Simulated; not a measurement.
# CuCH2 (doublet): PBE, r2SCAN, PBE0, B3LYP, wB97M-V, B2PLYP, RPA-PBE over vertical spin and charge gaps, def2-SVP, part 2 of 3

Gaussian basis; def2-SVP, all electrons in the functionals, frozen cores in the correlation of double hybrids and RPA. Earlier steps stand in the parts before.

### Step 13. PBE0, charge 1, triplet

in.yaml reads:

```yaml
crystal:
  periodic: [false, false, false]
  atoms:
    - {symbol: Cu, position_ang: [0.000000, 0.000000, 0.348595]}
    - {symbol: C, position_ang: [0.000000, 0.000000, -1.495609]}
    - {symbol: H, position_ang: [0.000000, 0.918804, -2.077761]}
    - {symbol: H, position_ang: [0.000000, -0.918804, -2.077761]}
basis:
  gaussian: {orbitals: def2-SVP}
total_charge: 1
magnetization: {spin_polarized: true, initial_magnetization: 2}
hamiltonian: {xc: {name: PBE0}}
output: {forces: true, orbitals: {seedname: orbitals}}
```

On the command line:

```
$ dft run in.yaml --threads 1 --pin off --events-out ev --progress --plain --max-ram 4096MiB --backend cpu
```

What it wrote:

```text
Functional definition: PBE0
  name "PBE0"
  cite "Adamo & Barone, J. Chem. Phys. 110, 6158 (1999) doi:10.1063/1.478522"
  cite "Perdew, Burke & Ernzerhof, Phys. Rev. Lett. 77, 3865 (1996) doi:10.1103/PhysRevLett.77.3865"
  parent pbe
  parameter a = 0.25
  parameter kappa = 0.804
  parameter beta = 0.06672455060314922
  exchange = (1 - a)*pbe_x(kappa = kappa, mu = beta*pi^2/3) + a*exact_x
  correlation = pbe_c(beta = beta)
600 factors; integrals over basis functions are off by at most 8.8e-4 eV
mean field evaluation 1: about -45667.9939 eV, gradient 6.8e1 eV
mean field evaluation 2: about -45117.3443 eV, gradient 3.2e2 eV
mean field evaluation 4: about -45681.7755 eV, gradient 2.3e1 eV
mean field evaluation 8: about -45683.6875 eV, gradient 7.7e-1 eV
mean field evaluation 16: about -45683.7743 eV, gradient 9.6e-4 eV
mean field -45683.77431535 eV, -1678.8477405147 hartree, gradient 2.5e-5 eV, S^2 2.007918; 0 other end points of the search recorded, 0 dependent functions left out
the calculation of the forces begins
reference -45683.77438197 eV, -1678.8477429631 hartree; 19, 17 occupied and 36, 38 virtual orbitals, 600 factors
Total energy: -45683.77438197 eV, -1678.8477429631 hartree
Atom 0 at     0.000000     0.000000     0.348595 Å, force    -0.000000     0.000000     0.477181 eV/Å
Atom 1 at     0.000000     0.000000    -1.495609 Å, force     0.000000     0.000000    -1.238557 eV/Å
Atom 2 at     0.000000     0.918804    -2.077761 Å, force    -0.000000     0.859269     0.380688 eV/Å
Atom 3 at     0.000000    -0.918804    -2.077761 Å, force    -0.000000    -0.859269     0.380688 eV/Å
Dipole moment:    -0.000000    -0.000000     0.262878 e Å
```

It took 1.9 s on 1 thread of AMD EPYC 7R13, shared host.

From the report: ⟨S²⟩ of the determinant 2.008 (pure triplet: 2.00).

From charge 0, doublet: +8.691 eV.

### Step 14. B3LYP, charge 0, doublet

in.yaml: that of step 13 with these lines changed.

```diff
@@ -9,5 +9,3 @@
   gaussian: {orbitals: def2-SVP}
-total_charge: 1
-magnetization: {spin_polarized: true, initial_magnetization: 2}
-hamiltonian: {xc: {name: PBE0}}
-output: {forces: true, orbitals: {seedname: orbitals}}
+magnetization: {spin_polarized: true, initial_magnetization: 1}
+hamiltonian: {xc: {name: B3LYP}}
```

Same command.

What it wrote (excerpt; [...] marks lines left out):

```text
Functional definition: B3LYP
  name "B3LYP"
  cite "Stephens, Devlin, Chabalowski & Frisch, J. Phys. Chem. 98, 11623 (1994) doi:10.1021/j100096a001"
  cite "Becke, Phys. Rev. A 38, 3098 (1988) doi:10.1103/PhysRevA.38.3098"
  cite "Lee, Yang & Parr, Phys. Rev. B 37, 785 (1988) doi:10.1103/PhysRevB.37.785"
  cite "Vosko, Wilk & Nusair, Can. J. Phys. 58, 1200 (1980) doi:10.1139/p80-159"
[...]
600 factors; integrals over basis functions are off by at most 8.8e-4 eV
[...]
mean field -45701.87994600 eV, -1679.5131101686 hartree, gradient 1.5e-5 eV, S^2 0.758001; 0 other end points of the search recorded, 0 dependent functions left out
reference -45701.88014711 eV, -1679.5131175591 hartree; 19, 18 occupied and 36, 37 virtual orbitals, 600 factors
Total energy: -45701.88014711 eV, -1679.5131175591 hartree
```

Run time: 1.9 s. Hardware: 1 thread of AMD EPYC 7R13, shared host.

From the report: ⟨S²⟩ of the determinant 0.758 (pure doublet: 0.75).

### Step 15. B3LYP, charge 0, quartet

in.yaml: that of step 14 with these lines changed.

```diff
@@ -9,3 +9,3 @@
   gaussian: {orbitals: def2-SVP}
-magnetization: {spin_polarized: true, initial_magnetization: 1}
+magnetization: {spin_polarized: true, initial_magnetization: 3}
 hamiltonian: {xc: {name: B3LYP}}
```

The command is unchanged.

What it wrote (excerpt; [...] marks lines left out):

```text
Functional definition: B3LYP
  name "B3LYP"
  cite "Stephens, Devlin, Chabalowski & Frisch, J. Phys. Chem. 98, 11623 (1994) doi:10.1021/j100096a001"
  cite "Becke, Phys. Rev. A 38, 3098 (1988) doi:10.1103/PhysRevA.38.3098"
  cite "Lee, Yang & Parr, Phys. Rev. B 37, 785 (1988) doi:10.1103/PhysRevB.37.785"
  cite "Vosko, Wilk & Nusair, Can. J. Phys. 58, 1200 (1980) doi:10.1139/p80-159"
[...]
600 factors; integrals over basis functions are off by at most 8.8e-4 eV
[...]
mean field -45699.55983980 eV, -1679.4278478383 hartree, gradient 5.0e-5 eV, S^2 3.754580; 4 other end points of the search recorded, 0 dependent functions left out
reference -45699.56005887 eV, -1679.4278558893 hartree; 20, 17 occupied and 35, 38 virtual orbitals, 600 factors
Total energy: -45699.56005887 eV, -1679.4278558893 hartree
```

It took 2.5 s on 1 thread of AMD EPYC 7R13, shared host.

From the report: ⟨S²⟩ of the determinant 3.755 (pure quartet: 3.75).

From charge 0, doublet: +2.320 eV.

### Step 16. B3LYP, charge 1, singlet

in.yaml: that of step 15 with these lines changed.

```diff
@@ -9,3 +9,4 @@
   gaussian: {orbitals: def2-SVP}
-magnetization: {spin_polarized: true, initial_magnetization: 3}
+total_charge: 1
+magnetization: {spin_polarized: true, initial_magnetization: 0}
 hamiltonian: {xc: {name: B3LYP}}
```

The command is unchanged.

What it wrote (excerpt; [...] marks lines left out):

```text
Functional definition: B3LYP
  name "B3LYP"
  cite "Stephens, Devlin, Chabalowski & Frisch, J. Phys. Chem. 98, 11623 (1994) doi:10.1021/j100096a001"
  cite "Becke, Phys. Rev. A 38, 3098 (1988) doi:10.1103/PhysRevA.38.3098"
  cite "Lee, Yang & Parr, Phys. Rev. B 37, 785 (1988) doi:10.1103/PhysRevB.37.785"
  cite "Vosko, Wilk & Nusair, Can. J. Phys. 58, 1200 (1980) doi:10.1139/p80-159"
[...]
600 factors; integrals over basis functions are off by at most 8.8e-4 eV
[...]
mean field -45694.15895889 eV, -1679.2293691257 hartree, gradient 9.1e-6 eV, S^2 0.000000; 2 other end points of the search recorded, 0 dependent functions left out
reference -45694.15922744 eV, -1679.2293789947 hartree; 18, 18 occupied and 37, 37 virtual orbitals, 600 factors
Total energy: -45694.15922744 eV, -1679.2293789947 hartree
```

Run time: 3 s. Hardware: 1 thread of AMD EPYC 7R13, shared host.

From the report: ⟨S²⟩ of the determinant 0.000 (pure singlet: 0.00).

From charge 0, doublet: +7.721 eV.

### Step 17. B3LYP, charge 1, triplet

in.yaml: that of step 16 with these lines changed.

```diff
@@ -10,3 +10,3 @@
 total_charge: 1
-magnetization: {spin_polarized: true, initial_magnetization: 0}
+magnetization: {spin_polarized: true, initial_magnetization: 2}
 hamiltonian: {xc: {name: B3LYP}}
```

Launched as before.

What it wrote (excerpt; [...] marks lines left out):

```text
Functional definition: B3LYP
  name "B3LYP"
  cite "Stephens, Devlin, Chabalowski & Frisch, J. Phys. Chem. 98, 11623 (1994) doi:10.1021/j100096a001"
  cite "Becke, Phys. Rev. A 38, 3098 (1988) doi:10.1103/PhysRevA.38.3098"
  cite "Lee, Yang & Parr, Phys. Rev. B 37, 785 (1988) doi:10.1103/PhysRevB.37.785"
  cite "Vosko, Wilk & Nusair, Can. J. Phys. 58, 1200 (1980) doi:10.1139/p80-159"
[...]
600 factors; integrals over basis functions are off by at most 8.8e-4 eV
[...]
mean field -45692.98728257 eV, -1679.1863108154 hartree, gradient 6.3e-5 eV, S^2 2.006814; 0 other end points of the search recorded, 0 dependent functions left out
reference -45692.98760884 eV, -1679.1863228054 hartree; 19, 17 occupied and 36, 38 virtual orbitals, 600 factors
Total energy: -45692.98760884 eV, -1679.1863228054 hartree
```

Run time: 1.9 s. Hardware: 1 thread of AMD EPYC 7R13, shared host.

From the report: ⟨S²⟩ of the determinant 2.007 (pure triplet: 2.00).

From charge 0, doublet: +8.893 eV.

### Step 18. wB97M-V, charge 0, doublet

in.yaml: that of step 17 with these lines changed.

```diff
@@ -9,4 +9,4 @@
   gaussian: {orbitals: def2-SVP}
-total_charge: 1
-magnetization: {spin_polarized: true, initial_magnetization: 2}
-hamiltonian: {xc: {name: B3LYP}}
+magnetization: {spin_polarized: true, initial_magnetization: 1}
+hamiltonian: {xc: {name: wB97M-V}}
+output: {orbitals: {seedname: orbitals}}
```

Same command.

What it wrote (excerpt; [...] marks lines left out):

```text
Functional definition: wB97M-V
  name "wB97M-V"
  cite "Mardirossian & Head-Gordon, J. Chem. Phys. 144, 214110 (2016) doi:10.1063/1.4952647"
  cite "Becke, J. Chem. Phys. 107, 8554 (1997) doi:10.1063/1.475007"
  cite "Vydrov & Van Voorhis, J. Chem. Phys. 133, 244103 (2010) doi:10.1063/1.3521275"
  # Of w^i u^j: cxij and so on, Table III.
[...]
  gx(w, u) = 1 - cx + cx01*u + cx10*w
[...]
600 factors; integrals over basis functions are off by at most 8.8e-4 eV
123 factors; integrals over basis functions are off by at most 1.1e-4 eV
[...]
mean field -45697.24175960 eV, -1679.3426599624 hartree, gradient 3.6e-5 eV, S^2 0.757477; 0 other end points of the search recorded, 0 dependent functions left out
reference -45697.24180770 eV, -1679.3426617299 hartree; 19, 18 occupied and 36, 37 virtual orbitals, 600 factors
Total energy: -45697.24180770 eV, -1679.3426617299 hartree
```

Run time: 6.5 s. Hardware: 1 thread of AMD EPYC 7R13, shared host; peak memory 0.28 GiB.

From the report: ⟨S²⟩ of the determinant 0.757 (pure doublet: 0.75).

### Step 19. wB97M-V, charge 0, quartet

in.yaml: that of step 18 with these lines changed.

```diff
@@ -9,3 +9,3 @@
   gaussian: {orbitals: def2-SVP}
-magnetization: {spin_polarized: true, initial_magnetization: 1}
+magnetization: {spin_polarized: true, initial_magnetization: 3}
 hamiltonian: {xc: {name: wB97M-V}}
```

The command is unchanged.

What it wrote (excerpt; [...] marks lines left out):

```text
Functional definition: wB97M-V
  name "wB97M-V"
  cite "Mardirossian & Head-Gordon, J. Chem. Phys. 144, 214110 (2016) doi:10.1063/1.4952647"
  cite "Becke, J. Chem. Phys. 107, 8554 (1997) doi:10.1063/1.475007"
  cite "Vydrov & Van Voorhis, J. Chem. Phys. 133, 244103 (2010) doi:10.1063/1.3521275"
  # Of w^i u^j: cxij and so on, Table III.
[...]
  gx(w, u) = 1 - cx + cx01*u + cx10*w
[...]
600 factors; integrals over basis functions are off by at most 8.8e-4 eV
123 factors; integrals over basis functions are off by at most 1.1e-4 eV
[...]
mean field -45694.86567380 eV, -1679.2553404199 hartree, gradient 1.8e-5 eV, S^2 3.755198; 4 other end points of the search recorded, 0 dependent functions left out
reference -45694.86572120 eV, -1679.2553421617 hartree; 20, 17 occupied and 35, 38 virtual orbitals, 600 factors
Total energy: -45694.86572120 eV, -1679.2553421617 hartree
```

Run time: 21 s. Hardware: 1 thread of AMD EPYC 7R13, shared host; peak memory 0.3 GiB.

From the report: ⟨S²⟩ of the determinant 3.755 (pure quartet: 3.75).

From charge 0, doublet: +2.376 eV.

### Step 20. wB97M-V, charge 1, singlet

in.yaml: that of step 19 with these lines changed.

```diff
@@ -9,4 +9,5 @@
   gaussian: {orbitals: def2-SVP}
-magnetization: {spin_polarized: true, initial_magnetization: 3}
+total_charge: 1
+magnetization: {spin_polarized: true, initial_magnetization: 0}
 hamiltonian: {xc: {name: wB97M-V}}
-output: {orbitals: {seedname: orbitals}}
+output: {forces: true, orbitals: {seedname: orbitals}}
```

The command is unchanged.

What it wrote (excerpt; [...] marks lines left out):

```text
Functional definition: wB97M-V
  name "wB97M-V"
  cite "Mardirossian & Head-Gordon, J. Chem. Phys. 144, 214110 (2016) doi:10.1063/1.4952647"
  cite "Becke, J. Chem. Phys. 107, 8554 (1997) doi:10.1063/1.475007"
  cite "Vydrov & Van Voorhis, J. Chem. Phys. 133, 244103 (2010) doi:10.1063/1.3521275"
  # Of w^i u^j: cxij and so on, Table III.
[...]
  gx(w, u) = 1 - cx + cx01*u + cx10*w
[...]
Total energy: -45689.77735024 eV, -1679.0683479780 hartree
Atom 0 at     0.000000     0.000000     0.348595 Å, force     0.000000    -0.000000     0.323950 eV/Å
Atom 1 at     0.000000     0.000000    -1.495609 Å, force    -0.000000     0.000000     0.775654 eV/Å
Atom 2 at     0.000000     0.918804    -2.077761 Å, force    -0.000000     0.247392    -0.549802 eV/Å
Atom 3 at     0.000000    -0.918804    -2.077761 Å, force    -0.000000    -0.247392    -0.549802 eV/Å
Dipole moment:    -0.000000    -0.000000    -0.161622 e Å
```

It took 8 s on 1 thread of AMD EPYC 7R13, shared host; peak memory 0.28 GiB.

From the report: ⟨S²⟩ of the determinant 0.000 (pure singlet: 0.00).

From charge 0, doublet: +7.464 eV.

### Step 21. wB97M-V, charge 1, triplet

in.yaml: that of step 20 with these lines changed.

```diff
@@ -10,3 +10,3 @@
 total_charge: 1
-magnetization: {spin_polarized: true, initial_magnetization: 0}
+magnetization: {spin_polarized: true, initial_magnetization: 2}
 hamiltonian: {xc: {name: wB97M-V}}
```

Same command.

What it wrote:

```text
Functional definition: wB97M-V
  name "wB97M-V"
  cite "Mardirossian & Head-Gordon, J. Chem. Phys. 144, 214110 (2016) doi:10.1063/1.4952647"
  cite "Becke, J. Chem. Phys. 107, 8554 (1997) doi:10.1063/1.475007"
  cite "Vydrov & Van Voorhis, J. Chem. Phys. 133, 244103 (2010) doi:10.1063/1.3521275"
  # Of w^i u^j: cxij and so on, Table III.
  parameter omega = 0.3/bohr
  parameter cx = 0.15
  parameter cx01 = 1.007
  parameter cx10 = 0.259
  parameter css00 = 0.443
  parameter css04 = -1.437
  parameter css10 = -4.535
  parameter css20 = -3.390
  parameter css43 = 4.278
  parameter cos00 = 1.000
  parameter cos10 = 1.358
  parameter cos20 = 2.924
  parameter cos21 = -8.812
  parameter cos60 = -1.390
  parameter cos61 = 9.142
  parameter b = 6.0
  parameter c = 0.01
  gx(w, u) = 1 - cx + cx01*u + cx10*w
  gss(w, u) = css00 + css04*u^4 + css10*w + css20*w^2 + css43*w^4*u^3
  gos(w, u) = cos00 + cos10*w + (cos20 + cos21*u)*w^2 + (cos60 + cos61*u)*w^6
  exchange = spin_sum(e_x_unif_sr(omega)*gx(b97_w, b97_u_x)) + cx*exact_x_sr(omega) + exact_x_lr(omega)
  correlation = spin_sum(e_c_pw_mod_same_spin*gss(b97_w, b97_u_same))
      + integral(e_c_pw_mod_opposite_spin*gos(b97_w_opposite, b97_u_opposite)) + vv10(b, c)
600 factors; integrals over basis functions are off by at most 8.8e-4 eV
123 factors; integrals over basis functions are off by at most 1.1e-4 eV
mean field evaluation 1: about -45674.3567 eV, gradient 6.6e1 eV
mean field evaluation 2: about -45522.1574 eV, gradient 2.4e2 eV
mean field evaluation 4: about -45688.2662 eV, gradient 6.0e0 eV
mean field evaluation 8: about -45688.5324 eV, gradient 5.6e-1 eV
mean field evaluation 16: about -45688.5412 eV, gradient 1.4e-3 eV
mean field -45688.54117127 eV, -1679.0229192387 hartree, gradient 8.2e-5 eV, S^2 2.008618; 1 other end points of the search recorded, 0 dependent functions left out
the calculation of the forces begins
reference -45688.54127187 eV, -1679.0229229355 hartree; 19, 17 occupied and 36, 38 virtual orbitals, 600 factors
Total energy: -45688.54127187 eV, -1679.0229229355 hartree
Atom 0 at     0.000000     0.000000     0.348595 Å, force     0.000000    -0.000000     0.549035 eV/Å
Atom 1 at     0.000000     0.000000    -1.495609 Å, force    -0.000000     0.000000    -1.360994 eV/Å
Atom 2 at     0.000000     0.918804    -2.077761 Å, force    -0.000000     0.800996     0.405980 eV/Å
Atom 3 at     0.000000    -0.918804    -2.077761 Å, force     0.000000    -0.800996     0.405980 eV/Å
Dipole moment:    -0.000000    -0.000000     0.275818 e Å
```

Wall time 8 s (1 thread of AMD EPYC 7R13, shared host); peak memory 0.28 GiB.

From the report: ⟨S²⟩ of the determinant 2.009 (pure triplet: 2.00).

From charge 0, doublet: +8.701 eV.

### Step 22. B2PLYP, charge 0, doublet

in.yaml: that of step 21 with these lines changed.

```diff
@@ -9,5 +9,4 @@
   gaussian: {orbitals: def2-SVP}
-total_charge: 1
-magnetization: {spin_polarized: true, initial_magnetization: 2}
-hamiltonian: {xc: {name: wB97M-V}}
-output: {forces: true, orbitals: {seedname: orbitals}}
+magnetization: {spin_polarized: true, initial_magnetization: 1}
+hamiltonian: {xc: {name: B2PLYP}}
+correlation: {electrons: outside_noble_gas}
```

Launched as before.

What it wrote (excerpt; [...] marks lines left out):

```text
Functional definition: B2PLYP
  name "B2PLYP"
  cite "Grimme, J. Chem. Phys. 124, 034108 (2006) doi:10.1063/1.2148954"
  cite "Becke, Phys. Rev. A 38, 3098 (1988) doi:10.1103/PhysRevA.38.3098"
  cite "Lee, Yang & Parr, Phys. Rev. B 37, 785 (1988) doi:10.1103/PhysRevB.37.785"
[...]
600 factors; integrals over basis functions are off by at most 8.8e-4 eV
[...]
mean field -45686.01807254 eV, -1678.9301970707 hartree, gradient 5.6e-6 eV, S^2 0.765550; 2 other end points of the search recorded, 0 dependent functions left out
10 core orbitals not correlated: weight in the atoms' cores, before any rotation towards them, 1.000 or more for the frozen orbitals, at most 0.000 for the correlated occupied ones
reference -45686.01819652 eV, -1678.9302016266 hartree; 9, 8 occupied and 36, 37 virtual orbitals, 600 factors
second order -14.66368838 eV of doubles, -0.00000000 eV of singles
Total energy: -45689.97739238 eV, -1679.0756993909 hartree
```

Run time: 2.6 s. Hardware: 1 thread of AMD EPYC 7R13, shared host.

From the report: ⟨S²⟩ of the determinant 0.766 (pure doublet: 0.75).

[end of part 2 of 3]
